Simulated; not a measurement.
# BaTe: further runs on a relaxed guess, part 4 of 4

The task, for BaTe: repeat the electronic structure at other levels of theory.

DFT PBE, scalar-relativistic, plane waves, PAW.

## 9. Band edges anywhere in the zone (PBE with spin-orbit coupling)

Contents of input.yaml:

```yaml
crystal:
  lattice:
    - [4.849024423, -2.9e-09, 0.0]
    - [-2.424512209, 4.1993783353, 0.0]
    - [0.0, 0.0, 8.6069377145]
  atoms:
    - { symbol: Ba, position: [0.6666666667, 0.3333333333, 0.75] }
    - { symbol: Ba, position: [0.3333333333, 0.6666666667, 0.25] }
    - { symbol: Te, position: [0.0, 0.0, 0.0] }
    - { symbol: Te, position: [0.0, 0.0, 0.5] }
basis:
  ecutwfc: 420
kpoints:
  mp_grid: { grid: [6, 6, 4] }
  band_path: { path: [VBM, CBM], npoints: 2 }
hamiltonian:
  xc: pbe
scf:
  occupations: { method: gaussian, width: 0.02 }
output:
  forces: false
  stress: false
  eigenvalues: true
magnetization:
  noncollinear: true
  spin_orbit: true
checkpoint:
  read: start.run
  write: ck
  compress: false
  write_wavefunctions: false
  write_every: 100000
```

Command:

```sh
dft run input.yaml --threads 1 --pin off --max-ram 2560MiB --backend cpu --events-out ev --progress --plain --runs-dir out
```

The log of the run:

```text
Warning: checkpoint.read: basis.xc_grid differs: saved 2, current 1 (points along each axis for each point of the dense box; where the key is left out runs that use forces, runs that use the stress, dielectric runs by a finite field, finite-displacement phonons, runs of phonons.displacement_patterns under a GGA or a meta-GGA, phonons by method: dfpt, dielectric runs by the response, runs on support functions, runs on PAW files under a meta-GGA or a hybrid on one, runs at kind: all_electron or under a hybrid on a GGA, runs under a text's formulas of a gradient, and runs on PAW files that evaluate rPW86 or Becke's exchange or LYP's correlation can take a finer level, which can go by the root key accuracy; a number is taken as typed: the saved number, typed, holds this deck to the state's level, where the deck is accepted there); the SCF iterates at this deck's level from the saved density; a trajectory continued from that state goes on on another energy surface; basis.xc_grid: 2, typed and accepted, keeps it on the saved one
Warning: RAYON_NUM_THREADS=1 ignored (pool sized by the plan → 1); use --threads N
Engine: dft, x86_64-unknown-linux-gnu
Pseudopotentials: kind: paw_fr
Pseudopotential: Ba, paw_fr, valence charge 10, recommended cutoff 420 eV (normal), Ba.paw#standard-fr
Pseudopotential: Te, paw_fr, valence charge 16, recommended cutoff 420 eV (normal), Te.paw#standard-fr
Functional definition: PBE
  parameter kappa = 0.804
  parameter beta = 0.06672455060314922
  exchange = pbe_x(kappa = kappa, mu = beta*pi^2/3)
  correlation = pbe_c(beta = beta)
non-collinear run that drives no moment, with spin-orbit: no starting moment large enough to seed its density (crystal.atoms[].spin), no starting occupations that ask for one, no magnetisation constraint and no magnetic field, so the semilocal B_xc is pinned to zero
Crystal: 4 atoms, lattice volume = 175.262 Å³
Basis set: ecut = 420 eV, 3443 PW (Γ)
Bands: 64, of which v1, the nominal top of the filled ones, is band 52 counted from 1 (51 counted from 0)
Symmetry: 24 space group operations + 24 with time reversal
Magnetic group: BNS 194.264 (UNI 1494), of the structure as read, at distance tolerance 5.6e-5 Å
k-points: 21 of 144
Projection manifold: j_resolved (fully-relativistic pseudo-atomic orbitals)
Non-local potential: Ba, projectors of the file, l = 0: 3, l = 1: 4, l = 2: 4, l = 3: 4
Non-local potential: Te, projectors of the file, l = 0: 2, l = 1: 4, l = 2: 4, l = 3: 4
PAW form: soft (Blöchl's): semilocal exchange-correlation on the pseudo side does not see the compensation charge
PAW one-centre angular grid: Ba, 194 points (default); XC on 64 Gauss nodes
PAW one-centre angular grid: Te, 590 points (default); XC on 64 Gauss nodes
Initial density: read from a saved state, or passed on in memory by an earlier SCF of this step, an earlier step, the calling program or the single point that the run made first
Initial wavefunctions: pseudopotential atomic-orbital guess
Functional: x = pbe(κ = 0.804, μ = 0.2195149727645171), c = pbe(β = 0.06672455060314922)
iter 1 solved again at ethr=1.54e-8 eV; its pass at ethr=3.10e-3 eV (dr2=7.98e-6 eV) is discarded
SCF iter   1: F=—  HF=-25880.952285 eV  |F-HF|=—  |Δ(HF+E_count)|=         —  Δρ=5.90e-6  dr2=9.82e-8  dr2_m=0.00e0 (ungated)  ethr=1.54e-8  |M|=0.00e0 ∫|m|=0.00e0 μB  |m|>n=0.0e0 m-floor=0.0e0 τ_xc=0.0e0  β_m=0.30  ⟨swp⟩=5.5  Hψ=6599  notcnv=0
preconditioner: auto → Resta (q_TF=auto, 2.228 Å⁻¹)  ε∞=2.9  [insulator: Δε(μ)=1.281 eV  Ē_g=10.812 eV  σ=0.020 eV  W_gap=1.00  n_scr=36 (ndim 8)  ℏωp=14.8 eV  f_vac=0.048  D(μ)=0.00/eV (n_scr^D=0)  ε∞_Penn≈2.9]
spin=Noncollinear: Resta preconditioning applied to the charge; magnetization (m_x, m_y, m_z) channels mix plain (no charge-response kernel on spin).
SCF iter   2: F=-25880.952285 eV  HF=-25880.952285 eV  |F-HF|=7.19e-8  |Δ(HF+E_count)|=   1.05e-7  Δρ=4.55e-6  dr2=5.78e-8  dr2_m=0.00e0 (ungated)  ethr=1.89e-10  |M|=0.00e0 ∫|m|=0.00e0 μB  |m|>n=0.0e0 m-floor=0.0e0 τ_xc=0.0e0  ⟨swp⟩=7.1  Hψ=2302  notcnv=0
SCF 1 converged in 2 iterations: F = -25880.952285 eV  dr2 = 5.78e-8
NSCF: frozen V_eff on 28 k-points
NSCF: frozen V_eff on 28 k-points
NSCF: frozen V_eff on 28 k-points
WARN: the run was ended behind the SCF: a stop ahead of an NSCF pass. The result of record stands; what else was asked for is given out only as far as it was finished by then, or is formed of that. The run will not end as completed
SCF converged after 2 iterations
Magnetization: |M| = 0.0000 μB,  M = (+0.0000, +0.0000, +0.0000) μB
Absolute magnetization: 0.0000 μB (∫|m|)
  site 0: m = (+0.0000, +0.0000, +0.0000) μB, |m| = 0.0000 μB  (R = 1.46 Å)
  site 1: m = (+0.0000, +0.0000, +0.0000) μB, |m| = 0.0000 μB  (R = 1.46 Å)
  site 2: m = (+0.0000, +0.0000, +0.0000) μB, |m| = 0.0000 μB  (R = 1.46 Å)
  site 3: m = (+0.0000, +0.0000, +0.0000) μB, |m| = 0.0000 μB  (R = 1.46 Å)
Free energy (F): -25880.952285 eV
Harris-Foulkes:  -25880.952285 eV  (|F-HF|=7.19e-8)
Internal energy: -25880.952285 eV  (E = F + TS)
E sigma→0 (E₀):  -25880.952285 eV
Fermi energy:    7.368816 eV
--- Per-component energies (eV) ---
  E_band       = -675.353451
  E_kinetic    = 698.995804
  E_local      = -3785.775337  (includes V_loc(G=0)·N_el)
  E_nonlocal   = -505.056795
  E_hartree    = 2116.303020
  E_xc         = -586.362310
  E_vxc        = -481.454390  (∫ρ·V_xc dr)
  E_paw        = -19792.698725  (= ΣΔE_a)
  E_vpaw       = -834.671762  (= ΣTr[D̂ρ^β])
  E_aug_tail   = -0.000366  (compensation charges beyond the density's cutoff)
  E_ewald      = -4026.357576
  E_smearing   = -0.000000  (= −TS)
  E_closure    = 0.000000  (closes the sum)
  Σ components = -25880.952285   (vs F -25880.952285, Δ=0.00e0)
--- Band table (eV; the first three rows and the last of 21) ---
  k-point 0: bands = ["-29.4332", "-29.4332", "-29.4331", "-29.4331", "-29.4318", "-29.4318", "-29.4315", "-29.4315", "-27.9702", "-27.9702", "-27.9702", "-27.9702", "-27.9700", "-27.9700", "-27.9698", "-27.9698", "-27.9650", "-27.9650", "-27.9644", "-27.9644", "-20.7781", "-20.7781", "-20.7698", "-20.7698", "-7.4517", "-7.4517", "-7.3731", "-7.3731", "-5.6307", "-5.6307", "-5.3412", "-5.3412", "-5.3367", "-5.3367", "-5.3257", "-5.3257", "-3.2220", "-3.2220", "-2.4100", "-2.4100", "3.8465", "3.8465", "5.3692", "5.3692", "5.7541", "5.7541", "5.9150", "5.9150", "6.2198", "6.2198", "6.7286", "6.7286", "8.6970", "8.6970", "8.8775", "8.8775", "9.3289", "9.3289", "9.4098", "9.4098", "9.7606", "9.7606", "9.7941", "9.7941"]
  k-point 1: bands = ["-29.4331", "-29.4331", "-29.4331", "-29.4331", "-29.4318", "-29.4318", "-29.4316", "-29.4316", "-27.9701", "-27.9701", "-27.9701", "-27.9701", "-27.9700", "-27.9700", "-27.9699", "-27.9699", "-27.9649", "-27.9649", "-27.9644", "-27.9644", "-20.7769", "-20.7769", "-20.7710", "-20.7710", "-7.4398", "-7.4398", "-7.3843", "-7.3843", "-5.5949", "-5.5949", "-5.3818", "-5.3818", "-5.3405", "-5.3405", "-5.3374", "-5.3374", "-3.1006", "-3.1006", "-2.5307", "-2.5307", "4.1157", "4.1157", "5.3275", "5.3275", "5.7147", "5.7147", "5.9443", "5.9443", "6.1052", "6.1052", "6.1558", "6.1558", "9.0725", "9.0725", "9.3702", "9.3702", "9.5872", "9.5872", "9.6450", "9.6450", "9.9555", "9.9555", "9.9935", "9.9935"]
  k-point 2: bands = ["-29.4331", "-29.4331", "-29.4331", "-29.4331", "-29.4317", "-29.4317", "-29.4317", "-29.4317", "-27.9701", "-27.9701", "-27.9701", "-27.9701", "-27.9700", "-27.9700", "-27.9700", "-27.9700", "-27.9647", "-27.9647", "-27.9647", "-27.9647", "-20.7739", "-20.7739", "-20.7739", "-20.7739", "-7.4117", "-7.4117", "-7.4117", "-7.4117", "-5.4981", "-5.4981", "-5.4981", "-5.4981", "-5.3389", "-5.3389", "-5.3389", "-5.3389", "-2.8155", "-2.8155", "-2.8155", "-2.8155", "4.8092", "4.8092", "4.8092", "4.8092", "5.6770", "5.6770", "5.6770", "5.6770", "6.0335", "6.0335", "6.0335", "6.0335", "9.6464", "9.6464", "9.6464", "9.6464", "10.0727", "10.0727", "10.0727", "10.0727", "10.2009", "10.2009", "10.2009", "10.2009"]
  k-point 20: bands = ["-29.4330", "-29.4330", "-29.4330", "-29.4330", "-29.4317", "-29.4317", "-29.4317", "-29.4317", "-27.9701", "-27.9701", "-27.9700", "-27.9700", "-27.9700", "-27.9700", "-27.9699", "-27.9699", "-27.9646", "-27.9646", "-27.9646", "-27.9646", "-20.7614", "-20.7614", "-20.7614", "-20.7614", "-7.4886", "-7.4886", "-7.4457", "-7.4457", "-5.6433", "-5.6433", "-5.5236", "-5.5236", "-5.4191", "-5.4191", "-5.4034", "-5.4034", "-2.7316", "-2.7316", "-2.6457", "-2.6457", "4.3410", "4.3410", "4.7405", "4.7405", "5.0532", "5.0532", "5.3870", "5.3870", "5.5330", "5.5330", "5.6459", "5.6459", "9.4036", "9.4036", "9.4915", "9.4915", "10.3115", "10.3115", "10.3419", "10.3419", "11.1143", "11.1143", "11.1269", "11.1269"]
Error: SIGTERM received: cancelled by the caller ahead of an NSCF pass, in an analysis behind the self-consistent cycle: that cycle's result was reported, and what else the deck asks for behind it is given out only as far as it was finished by then, or is formed of that: a resume of the run directory makes the rest
```

Run time: 2 min. Hardware: 1 thread of Intel Xeon Platinum 8488C (Sapphire Rapids), shared host.

The SCF converged, but the job hit its time limit in the analysis after it, so its record is incomplete and it isn't used below.

## 10. Outcome

What follows sums up all 4 parts.

| quantity | value |
| --- | --- |
| gap (r2SCAN) | 1.65 eV, indirect on the path |
| Bader charges (r2SCAN) | Ba +1.41, Te -1.41 e |
| gap over the zone (r2SCAN) | 1.65 eV, indirect |
| valence top, conduction bottom (fractional k) (r2SCAN) | (0.000, 0.000, 0.000), (0.000, 0.500, 0.000) |
| hole masses (r2SCAN) | 0.15 to 1.20 m0 along the directions sampled |
| electron masses (r2SCAN) | 0.36 to 1.44 m0 along the directions sampled |
| gap (PBE with spin-orbit coupling) | 1.28 eV, indirect on the path |

**Reading.** The gap runs from 1.28 eV with PBE with spin-orbit coupling to 1.65 eV with r2SCAN. Spin-orbit coupling moves it by -0.09 eV. PBE with spin-orbit coupling cost 3.3 times the CPU time of PBE on a shared host. Only the runs so marked include spin-orbit coupling; the others lack it, which matters for elements this heavy.
